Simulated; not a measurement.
# C₆H₅F₃Sn: a spread of methods and bases, part 2 of 2

Gaussian basis; the settings change from run to run. The steps go on from the part before.

### 7 wB97X-V/def2-TZVPD

in.yaml reads:

```yaml
crystal:
  periodic: [false, false, false]
  atoms:
    - {symbol: F, position_ang: [-0.888502, -3.600398, 0.444168]}
    - {symbol: Sn, position_ang: [0.535853, -2.498461, -0.160218]}
    - {symbol: F, position_ang: [2.064938, -2.994152, 0.851877]}
    - {symbol: F, position_ang: [0.917078, -3.191106, -1.885463]}
    - {symbol: C, position_ang: [0.097417, -0.456018, -0.033936]}
    - {symbol: C, position_ang: [1.126756, 0.458547, 0.166305]}
    - {symbol: C, position_ang: [0.829491, 1.810173, 0.251641]}
    - {symbol: C, position_ang: [-0.483898, 2.241653, 0.139266]}
    - {symbol: C, position_ang: [-1.507561, 1.326325, -0.055758]}
    - {symbol: C, position_ang: [-1.222001, -0.027750, -0.142629]}
    - {symbol: H, position_ang: [2.154829, 0.128131, 0.263746]}
    - {symbol: H, position_ang: [1.627359, 2.526441, 0.408514]}
    - {symbol: H, position_ang: [-0.711755, 3.299081, 0.207027]}
    - {symbol: H, position_ang: [-2.533547, 1.665010, -0.138780]}
    - {symbol: H, position_ang: [-2.028456, -0.738075, -0.286462]}
basis:
  gaussian: {orbitals: def2-TZVPD}
hamiltonian: {xc: {name: wB97X-V}}
```

Launch:

```console
> dft run in.yaml --threads 5 --pin off --events-out ev --progress --plain --max-ram 66560MiB --backend cuda --devices 0, --max-vram 37GiB
```

The log of the run, shortened:

```text
Functional definition: wB97X-V
  name "wB97X-V"
  cite "Mardirossian & Head-Gordon, Phys. Chem. Chem. Phys. 16, 9904 (2014) doi:10.1039/C3CP54374A"
  cite "Becke, J. Chem. Phys. 107, 8554 (1997) doi:10.1063/1.475007"
  cite "Vydrov & Van Voorhis, J. Chem. Phys. 133, 244103 (2010) doi:10.1063/1.3521275"
[...]
      + integral(e_c_pw_opposite_spin*poly(b97_u_opposite, cos0, cos1)) + vv10(b, c)
2354 factors; their error is unknown
711 factors; integrals over basis functions are off by at most 1.9e-5 eV
[...]
mean field -20289.29340869 eV, -745.6177801923 hartree, gradient 2.7e-5 eV, S^2 0.000000; 0 other end points of the search recorded, 0 dependent functions left out
reference -20289.29340510 eV, -745.6177800604 hartree; 45, 45 occupied and 398, 398 virtual orbitals, 2354 factors
Total energy: -20289.29340510 eV, -745.6177800604 hartree
```

Run time: 14 s. Hardware: 1 × H100 (card shared with other runs) with 5 threads of AMD EPYC 7R13, shared host; peak host memory 1 GiB.

### 8 BHLYP/def2-TZVP

This run has charge -1, multiplicity 2.

Edit in.yaml of step 7 so:

```diff
@@ -19,3 +19,5 @@
 basis:
-  gaussian: {orbitals: def2-TZVPD}
-hamiltonian: {xc: {name: wB97X-V}}
+  gaussian: {orbitals: def2-TZVP}
+total_charge: -1
+magnetization: {spin_polarized: true, initial_magnetization: 1}
+hamiltonian: {xc: {name: BHLYP}}
```

The command is unchanged.

The log of the run:

```text
Functional definition: BHLYP
  name "BHLYP"
  cite "Becke, J. Chem. Phys. 98, 1372 (1993) doi:10.1063/1.464304"
  cite "Becke, Phys. Rev. A 38, 3098 (1988) doi:10.1103/PhysRevA.38.3098"
  cite "Lee, Yang & Parr, Phys. Rev. B 37, 785 (1988) doi:10.1103/PhysRevB.37.785"
  parameter a = 0.5
  exchange = (1 - a)*b88_x + a*exact_x
  correlation = lyp_c
2555 factors; their error is unknown
mean field evaluation 1: about -20274.9301 eV, gradient 4.7e1 eV
mean field evaluation 2: about -20265.6676 eV, gradient 6.3e1 eV
mean field evaluation 4: about -20284.8224 eV, gradient 4.6e0 eV
mean field evaluation 8: about -20284.9265 eV, gradient 2.8e-1 eV
mean field evaluation 16: about -20285.1751 eV, gradient 6.0e-2 eV
mean field evaluation 32: about -20285.2361 eV, gradient 4.2e-3 eV
mean field -20285.23607063 eV, -745.4686757687 hartree, gradient 7.5e-6 eV, S^2 0.755674; 4 other end points of the search recorded, 0 dependent functions left out
reference -20285.23631749 eV, -745.4686848406 hartree; 46, 45 occupied and 313, 314 virtual orbitals, 2555 factors
Total energy: -20285.23631749 eV, -745.4686848406 hartree
```

Wall time 24 s (1 × H100 (card shared with other runs) with 5 threads of AMD EPYC 7R13, shared host); peak host memory 1 GiB.

⟨S²⟩ 0.756.

### 9 B3LYP5/def2-TZVP

Set apart from the defaults: multiplicity 3, restricted open-shell orbitals, atoms shaken by 0.03 Å.

in.yaml reads:

```yaml
crystal:
  periodic: [false, false, false]
  atoms:
    - {symbol: F, position_ang: [-0.934696, -3.585188, 0.508522]}
    - {symbol: Sn, position_ang: [0.519116, -2.516321, -0.145564]}
    - {symbol: F, position_ang: [2.085236, -2.974962, 0.808478]}
    - {symbol: F, position_ang: [0.948894, -3.202451, -1.875070]}
    - {symbol: C, position_ang: [0.133201, -0.485826, -0.029092]}
    - {symbol: C, position_ang: [1.126634, 0.428908, 0.161050]}
    - {symbol: C, position_ang: [0.834228, 1.800515, 0.208811]}
    - {symbol: C, position_ang: [-0.479927, 2.281896, 0.132981]}
    - {symbol: C, position_ang: [-1.556035, 1.352660, -0.041475]}
    - {symbol: C, position_ang: [-1.206844, -0.046231, -0.111854]}
    - {symbol: H, position_ang: [2.174307, 0.140764, 0.311857]}
    - {symbol: H, position_ang: [1.673684, 2.531294, 0.355982]}
    - {symbol: H, position_ang: [-0.683554, 3.312492, 0.178784]}
    - {symbol: H, position_ang: [-2.500434, 1.634411, -0.143959]}
    - {symbol: H, position_ang: [-2.018252, -0.770760, -0.281332]}
basis:
  gaussian: {orbitals: def2-TZVP}
magnetization: {spin_polarized: false, initial_magnetization: 2}
hamiltonian: {xc: {name: B3LYP5}}
```

Launched as before.

The log of the run, shortened:

```text
Functional definition: B3LYP5
  name "B3LYP5"
  cite "Stephens, Devlin, Chabalowski & Frisch, J. Phys. Chem. 98, 11623 (1994) doi:10.1021/j100096a001"
  cite "Becke, Phys. Rev. A 38, 3098 (1988) doi:10.1103/PhysRevA.38.3098"
  cite "Lee, Yang & Parr, Phys. Rev. B 37, 785 (1988) doi:10.1103/PhysRevB.37.785"
  cite "Vosko, Wilk & Nusair, Can. J. Phys. 58, 1200 (1980) doi:10.1139/p80-159"
[...]
2200 factors; their error is unknown
[...]
mean field -20282.45360422 eV, -745.3664220142 hartree, gradient 1.5e-5 eV, S^2 2.000000; 10 other end points of the search recorded, 0 dependent functions left out
reference -20282.45394758 eV, -745.3664346324 hartree; 46, 44 occupied and 313, 315 virtual orbitals, 2200 factors
Total energy: -20282.45394758 eV, -745.3664346324 hartree
```

Wall time 28 s (1 × H100 (card shared with other runs) with 5 threads of AMD EPYC 7R13, shared host); peak host memory 1 GiB.

### 10 revPBE0/ANO-RCC-VTZP

This run has multiplicity 3, atoms shaken by 0.15 Å, D4 dispersion, high accuracy.

in.yaml reads:

```yaml
crystal:
  periodic: [false, false, false]
  atoms:
    - {symbol: F, position_ang: [-0.803077, -3.616505, 0.312848]}
    - {symbol: Sn, position_ang: [0.483785, -2.497865, -0.104541]}
    - {symbol: F, position_ang: [1.795616, -2.888959, 0.987898]}
    - {symbol: F, position_ang: [0.815261, -3.263845, -1.871627]}
    - {symbol: C, position_ang: [0.096046, -0.440398, 0.111274]}
    - {symbol: C, position_ang: [1.203990, 0.421370, 0.261939]}
    - {symbol: C, position_ang: [0.762592, 2.063504, 0.139532]}
    - {symbol: C, position_ang: [-0.634875, 2.010171, 0.133858]}
    - {symbol: C, position_ang: [-1.417559, 1.431583, -0.251908]}
    - {symbol: C, position_ang: [-1.119995, 0.158701, 0.006089]}
    - {symbol: H, position_ang: [2.081571, 0.160990, 0.114155]}
    - {symbol: H, position_ang: [1.579154, 2.469793, 0.344319]}
    - {symbol: H, position_ang: [-0.497628, 3.241426, 0.366490]}
    - {symbol: H, position_ang: [-2.357288, 1.848340, -0.211160]}
    - {symbol: H, position_ang: [-1.865752, -0.650698, -0.224961]}
basis:
  gaussian: {orbitals: ANO-RCC-VTZP}
magnetization: {spin_polarized: true, initial_magnetization: 2}
hamiltonian: {xc: {name: revPBE0}, dispersion: d4}
accuracy: high
output: {forces: true}
```

Launched as before.

The log of the run, shortened:

```text
Functional definition: revPBE0
  name "revPBE0"
  cite "Zhang & Yang, Phys. Rev. Lett. 80, 890 (1998) doi:10.1103/PhysRevLett.80.890"
  cite "Adamo & Barone, J. Chem. Phys. 110, 6158 (1999) doi:10.1063/1.478522"
  cite "Perdew, Burke & Ernzerhof, Phys. Rev. Lett. 77, 3865 (1996) doi:10.1103/PhysRevLett.77.3865"
[...]
7806 factors; integrals over basis functions are off by at most 4.8e-9 eV
[...]
mean field -182518.54334039 eV, -6707.4327522471 hartree, gradient 8.5e-8 eV, S^2 2.043511; 2 other end points of the search recorded, 0 dependent functions left out
[...]
reference -182518.54334995 eV, -6707.4327525984 hartree; 60, 58 occupied and 348, 350 virtual orbitals, 7806 factors
Total energy: -182519.61425416 eV, -6707.4721076022 hartree
Relativity: scalar
Atom 0 at    -0.803077    -3.616505     0.312848 Å, force    -4.181325    -3.459624     1.497613 eV/Å
[...]
Atom 5 at     1.203990     0.421370     0.261939 Å, force    -9.010018     2.652410     0.722104 eV/Å
Atom 6 at     0.762592     2.063504     0.139532 Å, force    -3.215227   -11.132887    -0.801626 eV/Å
Atom 7 at    -0.634875     2.010171     0.133858 Å, force    30.021905    30.523098    12.187360 eV/Å
Atom 8 at    -1.417559     1.431583    -0.251908 Å, force   -26.990758   -15.959972   -11.300484 eV/Å
Atom 9 at    -1.119995     0.158701     0.006089 Å, force    -2.760526   -10.404029    -2.112524 eV/Å
Atom 10 at     2.081571     0.160990     0.114155 Å, force     8.351171    -2.381006    -1.218886 eV/Å
Atom 11 at     1.579154     2.469793     0.344319 Å, force     5.952983     5.315234     1.633295 eV/Å
Atom 12 at    -0.497628     3.241426     0.366490 Å, force    -2.735566    -1.551928    -0.106126 eV/Å
Atom 13 at    -2.357288     1.848340    -0.211160 Å, force    -2.682974    -0.045503    -0.494949 eV/Å
Atom 14 at    -1.865752    -0.650698    -0.224961 Å, force    -0.161011     1.141658     0.673131 eV/Å
Dipole moment:    -0.131593     1.160983     0.171962 e Å
```

Run time: 1.8 min. Hardware: 1 × H100 (card shared with other runs) with 5 threads of AMD EPYC 7R13, shared host; peak host memory 2.9 GiB.

Largest force 44.514 eV/Å, dipole 5.67 D, ⟨S²⟩ 2.044.

### 11 All runs side by side

| level | charge | multiplicity | geometry | functions | energy (eV) | time |
| --- | --- | --- | --- | --- | --- | --- |
| r2SCAN50/def2-mTZVP | 0 | 1 | shaken | 222 | -20280.139 | 9 s |
| PBE-QIDH/def2-SVPD | 0 | 1 | scaled, point charge | 261 | -20245.643 | 74 s |
| wB97X/ANO-RCC-VTZP | 0 | 1 | relaxed | 408 | -182546.990 | 2.1 min |
| revPBE/def2-TZVPP | 0 | 1 | relaxed | 399 | -20291.922 | 8 s |
| PBEsol/def2-mTZVPP | 0 | 1 | shaken | 247 | -20216.875 | 20 s |
| wB97X-V/def2-TZVPD | 0 | 1 | relaxed | 443 | -20289.293 | 14 s |
| BHLYP/def2-TZVP | -1 | 2 | relaxed | 359 | -20285.236 | 24 s |
| B3LYP5/def2-TZVP | 0 | 3 | shaken | 359 | -20282.454 | 28 s |
| revPBE0/ANO-RCC-VTZP | 0 | 3 | shaken | 408 | -182519.614 | 1.8 min |

### 12 Results

This closing draws on all 2 parts.

| quantity | value |
| --- | --- |
| runs | 9 |
| quickest | revPBE/def2-TZVPP, 8 s |
| slowest | wB97X/ANO-RCC-VTZP, 2.1 min |
| spread of total energies, same state and geometry | 162257.7 eV |
| dipole, same state and geometry | 5.70 to 6.03 D |

What this shows: Run time spans a factor of 16, from revPBE/def2-TZVPP to wB97X/ANO-RCC-VTZP. The jobs differ in tasks and options as well as level. The totals spread over 162258 eV; they can't be compared across methods or bases. Some of these runs are scalar-relativistic and others not, which shifts the totals of all-electron atoms past neon by eV; core potentials, where a basis has them, take the core out of the total altogether. At the PBE0-D4/def2-TZVP geometry and in the same state, runs without warnings or point charges leave forces up to 0.92 eV/Å (revPBE/def2-TZVPP).
